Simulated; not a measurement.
# ZnSi3N: what a guessed cell relaxes into

The task: take a trial cell of ZnSi3N to zero force and stress.

Computed with an electronic-structure code (DFT PBE, scalar-relativistic, plane waves, PAW, unless a step's input says otherwise).

### 1 The system as given

It takes space group P4mm (No. 99, tetragonal). Conventional cell: a = 4.102 Å, b = 4.102 Å, c = 4.198 Å, α = 90.00°, β = 90.00°, γ = 90.00°. Zn (site symmetry 4mm) has 6 Si at 1.99 to 2.21 Å as nearest neighbours. Si (site symmetry 4mm) is surrounded by 2 Zn at 1.99 to 2.21 Å. Si (site symmetry 2mm) has 2 Zn at 2.06 Å as nearest neighbours. Around N (site symmetry 4mm) lie 8 Si at 2.63 to 2.92 Å.

Structure file:

```cif
data_structure
_symmetry_space_group_name_H-M 'P4mm'
_symmetry_Int_Tables_number 99
_cell_length_a 4.1018
_cell_length_b 4.1018
_cell_length_c 4.1982
_cell_angle_alpha 90.000
_cell_angle_beta 90.000
_cell_angle_gamma 90.000
_cell_volume 70.63
loop_
_atom_site_label
_atom_site_type_symbol
_atom_site_symmetry_multiplicity
_atom_site_Wyckoff_symbol
_atom_site_fract_x
_atom_site_fract_y
_atom_site_fract_z
_atom_site_occupancy
Zn1 Zn 1 a 0.00000 0.00000 0.00460 1
Si1 Si 1 a 0.00000 0.00000 0.47900 1
Si2 Si 2 c 0.50000 0.00000 0.95071 1
N1 N 1 b 0.50000 0.50000 0.55898 1
```

The cell is invented: species swapped into a database cell of SrZrO3 (P4mm, No. 99), with N on the Sr sites, Zn on the Zr sites and Si on the O sites. Lengths come from tabulated atomic sizes and are only a guess.

### 2 The guess as it stands, on a coarse mesh

Input file input.yaml:

```yaml
crystal:
  lattice:
    - [4.10179967, 0.0, 0.0]
    - [0.0, 4.10179967, 0.0]
    - [0.0, 0.0, 4.19816362]
  atoms:
    - { symbol: Zn, position: [0.0, 0.0, 0.004599] }
    - { symbol: Si, position: [0.0, 0.0, 0.479002] }
    - { symbol: Si, position: [0.5, 0.0, 0.95070797] }
    - { symbol: Si, position: [0.0, 0.5, 0.95070797] }
    - { symbol: "N", position: [0.5, 0.5, 0.55898398] }
basis:
  ecutwfc: 420
kpoints:
  mp_grid: { grid: [4, 4, 4] }
hamiltonian:
  xc: pbe
scf:
  occupations: { method: gaussian, width: 0.1 }
  lower_state_search: "off"
output:
  forces: true
  stress: true
  eigenvalues: true
```

Command:

```bash
$ dft run input.yaml --threads 1 --pin off --max-ram 2560MiB --backend cpu --events-out ev --progress --plain --runs-dir out
```

What it wrote, shortened:

```text
Warning: RAYON_NUM_THREADS=1 ignored (pool sized by the plan → 1); use --threads N
[...]
Pseudopotentials: kind: paw
Pseudopotential: Zn, paw, valence charge 12, recommended cutoff 420 eV (normal), Zn.paw
Pseudopotential: Si, paw, valence charge 4, recommended cutoff 420 eV (normal), Si.paw
Pseudopotential: N, paw, valence charge 5, recommended cutoff 420 eV (normal), N.paw
Functional definition: PBE
[...]
Crystal: 5 atoms, lattice volume = 70.633 Å³
Basis set: ecut = 420 eV, 1359 PW (Γ), exchange–correlation on 60×60×60 points (8 copies of the dense FFT grid, shifted against one another)
Bands: 20, of which v1, the nominal top of the filled ones, is band 15 counted from 1 (14 counted from 0)
Symmetry: 8 space group operations
[...]
Fermi energy:    9.722130 eV
[...]
--- Forces (eV/Å), atoms counted from 1 ---
  atom   1  Zn    -0.00000000     0.00000000    -0.79783932
  atom   2  Si     0.00000000     0.00000000     4.00181340
  atom   3  Si     0.00000000     0.00000000    -2.59610593
  atom   4  Si    -0.00000000     0.00000000    -2.59610593
  atom   5  N     -0.00000000     0.00000000     1.98825905
[...]
--- Stress (GPa, compression-positive) ---
       31.301673       0.000000       0.000000
        0.000000      31.301673       0.000000
        0.000000       0.000000      30.701191
  P = ⅓ Tr σ = 31.1015 GPa (311.015 kbar)
--- Band table (eV; the first three rows and the last of 18) ---
  k-point 0: bands = ["-5.2384", "-2.0401", "-2.0048", "-1.7613", "-1.1140", "-1.1140", "-1.1062", "3.6983", "3.6986", "3.6986", "5.2918", "5.6733", "8.6105", "8.6105", "8.8224", "10.8681", "11.8688", "11.8756", "11.8756", "14.6371"]
[...]
```

Wall time 2.9 s (1 thread of Intel Xeon at 2.70GHz, shared host); peak memory 0.33 GiB.

From the probe: pressure 31.1 GPa, largest force 4.00 eV/Å, gap on this mesh none (metal). A guess like this is first relaxed loosely on the coarse mesh.

### 3 Spin check on a coarse mesh

input.yaml, as its differences from that of step 2:

```diff
@@ -10,3 +10,3 @@
     - { symbol: Si, position: [0.0, 0.5, 0.95070797] }
-    - { symbol: "N", position: [0.5, 0.5, 0.55898398] }
+    - { symbol: "N", position: [0.5, 0.5, 0.55898398], spin: 1.0 }
 basis:
@@ -24 +24,4 @@
   eigenvalues: true
+  populations: true
+magnetization:
+  spin_polarized: true
```

Command:

```bash
$ dft run input.yaml --threads 1 --pin off --max-ram 2560MiB --backend cpu --events-out ev --progress --plain --runs-dir out
```

What it wrote, shortened:

```text
[...]
SCF converged after 17 iterations
Magnetization: -0.0000 μB (14.5000 up, 14.5000 down)
Absolute magnetization: 0.0000 μB (∫|ρ↑−ρ↓|, with the PAW one-centre terms)
Spin contamination: 0.0000 ħ² per cell (⟨S²⟩ above its minimum at these occupations)
[...]
--- Löwdin populations: 5 sites ---
  site symbol       q [e]    m [muB]
     0     Zn     10.4976     0.0000
     1     Si      4.1146     0.0000
     2     Si      4.0832     0.0000
     3     Si      4.0832     0.0000
     4      N      5.7213    -0.0000
  spilling = 0.017244 (of n_electrons = 29.000000)
```

It took 13 s on 1 thread of Intel Xeon at 2.70GHz, shared host; peak memory 0.36 GiB.

Site by site:

```csv
atom,Löwdin electrons
Zn1,10.50
Si2,4.11
Si3,4.08
Si4,4.08
N5,5.72
```

The Löwdin counts miss 0.50 of the 29 electrons, which the atomic orbitals do not span, so they are no charges.

The same cell is solved with trial moments on N. The largest site moment that stays is 0.00 μB and the cell's total 0.00 μB. The workflow keeps spin only above 0.25 μB on a site, so the next run goes without spin.

(Continued in part 2 of 4.)
